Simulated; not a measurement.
# TiCo2: tests of the settings, part 4 of 4

This session on TiCo2 sets out to test the SCF method.

DFT PBEsol, scalar-relativistic, plane waves, PAW.

**6. SCF method: davidson**

Input file input.yaml:

```yaml
crystal:
  lattice:
    - [0.0, 3.352, 3.352]
    - [3.352, 0.0, 3.352]
    - [3.352, 3.352, 0.0]
  atoms:
    - { symbol: Ti, position: [0.5, 0.5, 0.5], spin: -0.31 }
    - { symbol: Ti, position: [0.75, 0.75, 0.75], spin: -0.31 }
    - { symbol: Co, position: [0.125, 0.125, 0.125], spin: 0.82 }
    - { symbol: Co, position: [0.625, 0.125, 0.125], spin: 0.82 }
    - { symbol: Co, position: [0.125, 0.125, 0.625], spin: 0.82 }
    - { symbol: Co, position: [0.125, 0.625, 0.125], spin: 0.82 }
basis:
  ecutwfc: 420
kpoints:
  mp_grid: { grid: [10, 10, 10] }
hamiltonian:
  xc: pbesol
scf:
  occupations: { method: gaussian, width: 0.1 }
  eigensolver: { kind: davidson }
output:
  forces: true
  stress: true
  eigenvalues: true
  populations: true
magnetization:
  spin_polarized: true
```

Launch:

```console
dft run input.yaml --threads 1 --pin off --max-ram 2560MiB --backend cpu --events-out ev --progress --plain --runs-dir out
```

The log of the run:

```text
Warning: RAYON_NUM_THREADS=1 ignored (pool sized by the plan → 1); use --threads N
Engine: dft, x86_64-unknown-linux-gnu
Pseudopotentials: kind: paw
Pseudopotential: Ti, paw, valence charge 12, recommended cutoff 420 eV (normal), Ti.paw
Pseudopotential: Co, paw, valence charge 17, recommended cutoff 420 eV (normal), Co.paw
Functional definition: PBEsol
  exchange = pbesol_x
  correlation = pbesol_c
Crystal: 6 atoms, lattice volume = 75.326 Å³
Basis set: ecut = 420 eV, 1459 PW (Γ), exchange–correlation on 64×64×64 points (8 copies of the dense FFT grid, shifted against one another)
Bands: 58, of which v1, the nominal top of the filled ones, is band 46 counted from 1 (45 counted from 0)
Symmetry: 48 space group operations
Space group: Fd-3m (ITA 227), of the structure as read, at distance tolerance 4.2e-5 Å
Magnetic group: BNS 227.128 (UNI 1630), of the structure as read, at distance tolerance 4.2e-5 Å
k-points: 47 of 1000
Non-local potential: Ti, projectors of the file, l = 0: 3, l = 1: 2, l = 2: 3, l = 3: 1
Non-local potential: Co, projectors of the file, l = 0: 3, l = 1: 2, l = 2: 3, l = 3: 1
PAW form: soft (Blöchl's): semilocal exchange-correlation on the pseudo side does not see the compensation charge
PAW frozen core: Ti, regenerated for the run's functional, and the local potential with it (the file was generated under x = pbe(κ = 0.804, μ = 0.2195149727645171), c = pbe(β = 0.06672455060314922))
PAW frozen core: Co, regenerated for the run's functional, and the local potential with it (the file was generated under x = pbe(κ = 0.804, μ = 0.2195149727645171), c = pbe(β = 0.06672455060314922))
PAW one-centre angular grid: Ti, 590 points (default); XC on 64 Gauss nodes
PAW one-centre angular grid: Co, 590 points (default); XC on 64 Gauss nodes
Initial density: superposition of atomic densities (chi_scale 0.1, normalization cell)
Starting moments: Σ|m| = 3.9 μB on 6 of 6 sites
Initial wavefunctions: pseudopotential atomic-orbital guess
Functional: x = pbesol(κ = 0.804, μ = 0.12345679012345678), c = pbesol(β = 0.046)
iter 1 solved again at ethr=9.15e-3 eV; its pass at ethr=1.00e-1 eV (dr2=8.41e0 eV) is discarded
SCF iter   1: F=—  HF=-25322.726045 eV  |F-HF|=—  |Δ(HF+E_count)|=         —  Δρ=9.63e-2 (↑3.69e-2 ↓9.63e-2)  dr2=8.08e0  dr2_m=8.98e-1  M=3.735 μB ∫|m|=4.584 μB  β_m=0.30  ethr=9.15e-3  ⟨swp⟩=2.1  Hψ=26019  notcnv=0
Mixer restart at iter 1: flushing history
preconditioner: auto → Kerker (q_TF=auto, 2.821 Å⁻¹)  [metal: Δε(μ)=0.012 eV  Ē_g=4.671 eV  σ=0.100 eV  W_gap=0.07  n_scr=26 (ndim 8)  ℏωp=28.4 eV  f_vac=0.000  D(μ)=5.72/eV (n_scr^D=58)]
spin=Collinear: Kerker preconditioning applied to the charge; magnetization (m = ρ↑ − ρ↓) channel mixes plain (no charge-response kernel on spin).
SCF iter   2: F=—  HF=-25319.345813 eV  |F-HF|=—  |Δ(HF+E_count)|=    3.38e0  Δρ=3.75e-2 (↑2.63e-2 ↓3.75e-2)  dr2=3.41e0  dr2_m=2.42e-1  M=3.273 μB ∫|m|=4.354 μB  β_m=0.38  ethr=8.78e-3  ⟨swp⟩=2.8  Hψ=11212  notcnv=0
SCF iter   3: F=—  HF=-25320.049662 eV  |F-HF|=—  |Δ(HF+E_count)|=   7.04e-1  Δρ=1.85e-2 (↑1.85e-2 ↓1.72e-2)  dr2=2.04e0  dr2_m=1.34e-2  M=2.929 μB ∫|m|=4.128 μB  β_m=0.58  ethr=3.71e-3  ⟨swp⟩=3.8  Hψ=12536  notcnv=0
SCF iter   4: F=—  HF=-25321.466088 eV  |F-HF|=—  |Δ(HF+E_count)|=    1.42e0  Δρ=2.45e-2 (↑8.49e-3 ↓2.45e-2)  dr2=1.19e0  dr2_m=7.20e-2  M=2.382 μB ∫|m|=3.743 μB  β_m=0.72  ethr=2.22e-3  ⟨swp⟩=4.1  Hψ=12611  notcnv=0
SCF iter   5: F=—  HF=-25321.622885 eV  |F-HF|=—  |Δ(HF+E_count)|=   1.57e-1  Δρ=1.09e-2 (↑1.09e-2 ↓7.89e-3)  dr2=1.25e-1  dr2_m=2.41e-3  M=2.081 μB ∫|m|=3.535 μB  β_m=0.86  ethr=1.29e-3  ⟨swp⟩=4.2  Hψ=14604  notcnv=0
iter 6 solved again at ethr=1.08e-5 eV; its pass at ethr=1.36e-4 eV (dr2=9.95e-3 eV) is discarded
SCF iter   6: F=—  HF=-25321.673112 eV  |F-HF|=—  |Δ(HF+E_count)|=   5.02e-2  Δρ=2.61e-3 (↑2.29e-3 ↓2.61e-3)  dr2=1.04e-2  dr2_m=1.97e-4  M=2.144 μB ∫|m|=3.662 μB  β_m=0.91  ethr=1.08e-5  ⟨swp⟩=2.1  Hψ=23818  notcnv=0
SCF iter   7: F=—  HF=-25321.677454 eV  |F-HF|=—  |Δ(HF+E_count)|=   4.34e-3  Δρ=1.16e-3 (↑6.66e-4 ↓1.16e-3)  dr2=1.49e-3  dr2_m=3.41e-4  M=2.151 μB ∫|m|=3.726 μB  β_m=0.96  ethr=1.08e-5  ⟨swp⟩=4.2  Hψ=12190  notcnv=0
SCF iter   8: F=—  HF=-25321.677827 eV  |F-HF|=—  |Δ(HF+E_count)|=   3.73e-4  Δρ=7.69e-4 (↑2.48e-4 ↓7.69e-4)  dr2=2.36e-4  dr2_m=1.02e-4  M=2.160 μB ∫|m|=3.764 μB  β_m=0.98  ethr=1.62e-6  ⟨swp⟩=4.6  Hψ=13423  notcnv=0
SCF iter   9: F=—  HF=-25321.677767 eV  |F-HF|=—  |Δ(HF+E_count)|=   5.92e-5  Δρ=5.56e-4 (↑1.09e-4 ↓5.56e-4)  dr2=1.13e-4  dr2_m=7.14e-5  M=2.161 μB ∫|m|=3.785 μB  β_m=0.99  ethr=2.56e-7  ⟨swp⟩=3.9  Hψ=11539  notcnv=0
SCF iter  10: F=—  HF=-25321.677779 eV  |F-HF|=—  |Δ(HF+E_count)|=   1.20e-5  Δρ=4.69e-4 (↑1.17e-4 ↓4.69e-4)  dr2=2.24e-4  dr2_m=2.60e-5  M=2.168 μB ∫|m|=3.800 μB  β_m=0.99  ethr=1.23e-7  ⟨swp⟩=2.8  Hψ=10134  notcnv=0
SCF iter  11: F=—  HF=-25321.677795 eV  |F-HF|=—  |Δ(HF+E_count)|=   1.55e-5  Δρ=1.11e-4 (↑3.55e-5 ↓1.11e-4)  dr2=8.73e-6  dr2_m=3.18e-6  M=2.172 μB ∫|m|=3.806 μB  β_m=1.00  ethr=1.23e-7  ⟨swp⟩=3.8  Hψ=11521  notcnv=0
SCF iter  12: F=—  HF=-25321.677796 eV  |F-HF|=—  |Δ(HF+E_count)|=   1.03e-6  Δρ=2.64e-5 (↑2.10e-5 ↓2.64e-5)  dr2=6.74e-8  dr2_m=3.71e-7  M=2.173 μB ∫|m|=3.810 μB  β_m=0.96  ethr=9.49e-9  ⟨swp⟩=4.2  Hψ=12445  notcnv=0
SCF iter  13: F=—  HF=-25321.677796 eV  |F-HF|=—  |Δ(HF+E_count)|=   5.59e-8  Δρ=4.41e-6 (↑4.41e-6 ↓2.60e-6)  dr2=2.63e-9  dr2_m=7.42e-9  M=2.173 μB ∫|m|=3.809 μB  β_m=0.98  ethr=7.33e-11  ⟨swp⟩=4.6  Hψ=16974  notcnv=0
SCF iter  14: F=-25321.677796 eV  HF=-25321.677796 eV  |F-HF|=2.89e-8  |Δ(HF+E_count)|=  9.60e-10  Δρ=3.12e-6 (↑2.39e-6 ↓3.12e-6)  dr2=3.18e-8  dr2_m=1.17e-10  M=2.173 μB ∫|m|=3.809 μB  ethr=2.86e-12  ⟨swp⟩=4.3  Hψ=12282  notcnv=0
SCF 1 converged in 14 iterations: F = -25321.677796 eV  dr2 = 3.18e-8
  Residual-converged pass: ⟨swp⟩=2.0  Hψ=6684  notcnv=0  max |occ|·‖R‖ = 6.7e-6 eV (tolerance 6.7e-6 eV)  dr2=3.19e-8  dr2_m=1.17e-10  dr2_onsite=3.66e-9  max |Δocc| = 7.3e-10
SCF converged after 14 iterations
Magnetization: 2.1728 μB (47.0864 up, 44.9136 down)
Absolute magnetization: 3.8090 μB (∫|ρ↑−ρ↓|, with the PAW one-centre terms)
Spin contamination: 0.2583 ħ² per cell (⟨S²⟩ above its minimum at these occupations)
Per-site moments (μB) at R_I (Å): [(-0.28435782917227703, 1.1464742744061027), (-0.2843578291722767, 1.1464742744061027), (0.7436110770852566, 0.9777165463466391), (0.7436110770852561, 0.9777165463466391), (0.7436110770852565, 0.9777165463466391), (0.7436110770852572, 0.9777165463466391)]
Free energy (F): -25321.677796 eV
Harris-Foulkes:  -25321.677796 eV  (|F-HF|=2.89e-8)
Internal energy: -25321.635070 eV  (E = F + TS)
E sigma→0 (E₀):  -25321.656433 eV
Entropy (-TS):   -0.042726 eV (-7.121 meV/atom)
Fermi energy:    16.864258 eV
--- Per-component energies (eV) ---
  E_band       = -1330.591421
  E_kinetic    = 2366.411594
  E_local      = -14360.391407  (includes V_loc(G=0)·N_el)
  E_nonlocal   = 1828.492219
  E_hartree    = 6090.620502
  E_xc         = -827.787603
  E_vxc        = -1065.556565  (∫ρ·V_xc dr)
  E_paw        = -7969.125199  (= ΣΔE_a)
  E_vpaw       = -2280.805799  (= ΣTr[D̂ρ^β])
  E_aug_tail   = 0.000459  (compensation charges beyond the density's cutoff)
  E_ewald      = -12450.888079
  E_core_change = 1.032446  (= ΣΔE_core)
  E_smearing   = -0.042726  (= −TS)
  E_closure    = 0.000000  (closes the sum)
  Σ components = -25321.677796   (vs F -25321.677796, Δ=0.00e0)
--- Forces (eV/Å), atoms counted from 1 ---
  atom   1  Ti    -0.00000000     0.00000000     0.00000000
  atom   2  Ti     0.00000000     0.00000000     0.00000000
  atom   3  Co     0.00000000    -0.00000000     0.00000000
  atom   4  Co     0.00000000    -0.00000000     0.00000000
  atom   5  Co     0.00000000    -0.00000000    -0.00000000
  atom   6  Co     0.00000000    -0.00000000     0.00000000
  max |Σ_I F_I| component: 4.63e-18 eV/Å
--- Stress (GPa, compression-positive) ---
      -11.668030      -0.000000       0.000000
       -0.000000     -11.668030       0.000000
       -0.000000      -0.000000     -11.668030
  P = ⅓ Tr σ = -11.6680 GPa (-116.680 kbar)
--- Band table (eV; the first three rows and the last of 94) ---
  k-point 0 ↑: bands = ["-78.3270", "-78.2589", "-78.2589", "-78.2589", "-42.0637", "-41.7968", "-41.7968", "-41.7968", "-41.7000", "-41.7000", "-41.5581", "-41.5581", "-41.5581", "-41.5460", "-41.5460", "-41.5460", "-39.9053", "-39.8218", "-16.3040", "-16.3040", "-16.3040", "-16.1181", "-16.1181", "-16.1181", "8.7391", "11.9417", "12.7265", "12.7265", "12.7265", "13.5149", "13.5149", "13.5149", "13.8014", "13.8014", "15.6877", "15.6877", "15.7269", "15.7269", "15.7269", "15.8189", "15.8189", "15.8582", "15.8582", "15.8582", "16.2135", "16.2135", "16.2135", "17.2135", "17.2135", "17.2135", "17.7852", "17.7852", "17.7852", "18.0505", "19.4433", "19.4433", "22.3897", "22.3897"]
  k-point 1 ↑: bands = ["-78.3257", "-78.2602", "-78.2589", "-78.2589", "-42.0566", "-41.7959", "-41.7938", "-41.7938", "-41.6985", "-41.6985", "-41.5666", "-41.5599", "-41.5599", "-41.5489", "-41.5489", "-41.5460", "-39.9035", "-39.8234", "-16.3060", "-16.3060", "-16.3033", "-16.1194", "-16.1161", "-16.1161", "8.8511", "11.9873", "12.7405", "12.7521", "12.7521", "13.4601", "13.5461", "13.5461", "13.8236", "13.8236", "15.4658", "15.4658", "15.5728", "15.6298", "15.6298", "15.8086", "15.8086", "15.8536", "15.9992", "15.9992", "16.1732", "16.3153", "16.3153", "17.2135", "17.2283", "17.2717", "17.2717", "17.7599", "17.7599", "18.5706", "19.4179", "19.4179", "21.7950", "22.3161"]
  k-point 2 ↑: bands = ["-78.3222", "-78.2637", "-78.2590", "-78.2590", "-42.0371", "-41.7928", "-41.7856", "-41.7856", "-41.6932", "-41.6932", "-41.5906", "-41.5698", "-41.5698", "-41.5526", "-41.5526", "-41.5460", "-39.8985", "-39.8277", "-16.3109", "-16.3109", "-16.3021", "-16.1222", "-16.1111", "-16.1111", "9.1784", "12.0979", "12.7827", "12.8231", "12.8231", "13.3097", "13.6354", "13.6354", "13.8928", "13.8928", "15.1890", "15.2309", "15.2309", "15.2923", "15.2923", "15.8222", "15.8222", "15.8415", "15.8554", "16.0728", "16.0728", "16.5982", "16.5982", "16.7912", "17.2134", "17.3305", "17.3305", "17.7465", "17.7465", "19.1361", "19.3654", "19.3654", "20.7985", "22.0537"]
  k-point 46 ↓: bands = ["-77.4100", "-77.4100", "-77.3753", "-77.3753", "-40.9963", "-40.9963", "-40.8660", "-40.8660", "-40.8123", "-40.8123", "-40.7984", "-40.7984", "-40.7380", "-40.7380", "-40.7091", "-40.7091", "-40.1094", "-40.1094", "-16.5997", "-16.5997", "-16.4663", "-16.4663", "-16.3322", "-16.3322", "11.9392", "11.9392", "12.9720", "12.9720", "14.0290", "14.0290", "14.1671", "14.1671", "14.4271", "14.4271", "14.7461", "14.7461", "15.1302", "15.1302", "15.3183", "15.3183", "15.6276", "15.6276", "16.2418", "16.2418", "16.9912", "16.9912", "17.3266", "17.3266", "17.7320", "17.7320", "18.1228", "18.1228", "18.9082", "18.9082", "18.9887", "18.9887", "19.1746", "19.1746"]
--- Löwdin populations: 6 sites ---
  site symbol       q [e]    m [muB]
     0     Ti     11.7696    -0.3500
     1     Ti     11.7696    -0.3500
     2     Co     16.8324     0.7438
     3     Co     16.8324     0.7438
     4     Co     16.8324     0.7438
     5     Co     16.8324     0.7438
  spilling = 0.012297 (of n_electrons = 92.000000)
```

Run time: 32 s. Hardware: 1 thread of Intel Xeon 6975P-C (Granite Rapids), shared host; peak memory 0.62 GiB.

Read-out: -4220.2761 eV/atom at zero smearing, pressure -11.67 GPa and no gap on the mesh. Site moments in spheres: Ti -0.28 (×2), Co +0.74 (×4) μB; cell moment 2.17 μB.

**7. Summary: the SCF method**

Broyden and MSR1 are mixers and start from plain atomic densities here; direct minimisation and the Davidson eigensolver start from the program's default start, so the two pairs are not like for like.

```
SCF method  converged  SCF cycles  energy above the lowest (meV/atom)  CPU time
   broyden        yes          27                                0.00      35 s
      msr1        yes          22                                0.00      29 s
direct-min        yes          10                                0.00   2.1 min
  davidson        yes          14                                0.00      33 s
```

CPU times come from a shared host, so they are rough.

Residual dr2 (eV) at cycles 1, 3, 5 and 9:

```
SCF method        1        3        5        9
   broyden  3.7e+01  6.9e+00  7.6e+00  2.7e-03
      msr1  3.7e+01  7.3e+00  1.2e+01  1.0e-03
direct-min  8.1e+00  2.0e+00  2.6e-04  7.1e-09
  davidson  8.1e+00  2.0e+00  1.2e-01  1.1e-04
```

**8. Outcome**

What follows sums up all 4 parts.

| quantity | value |
| --- | --- |
| fewest cycles, SCF method | 10 with direct-min |

**Reading.** Cycles by SCF method: 10 for direct-min, up to 27 for broyden. Cycles differ in cost: the least time, 29 s, goes to msr1, and the two pairs had different starts. The converged energies agree, as they must where the state is the same. 
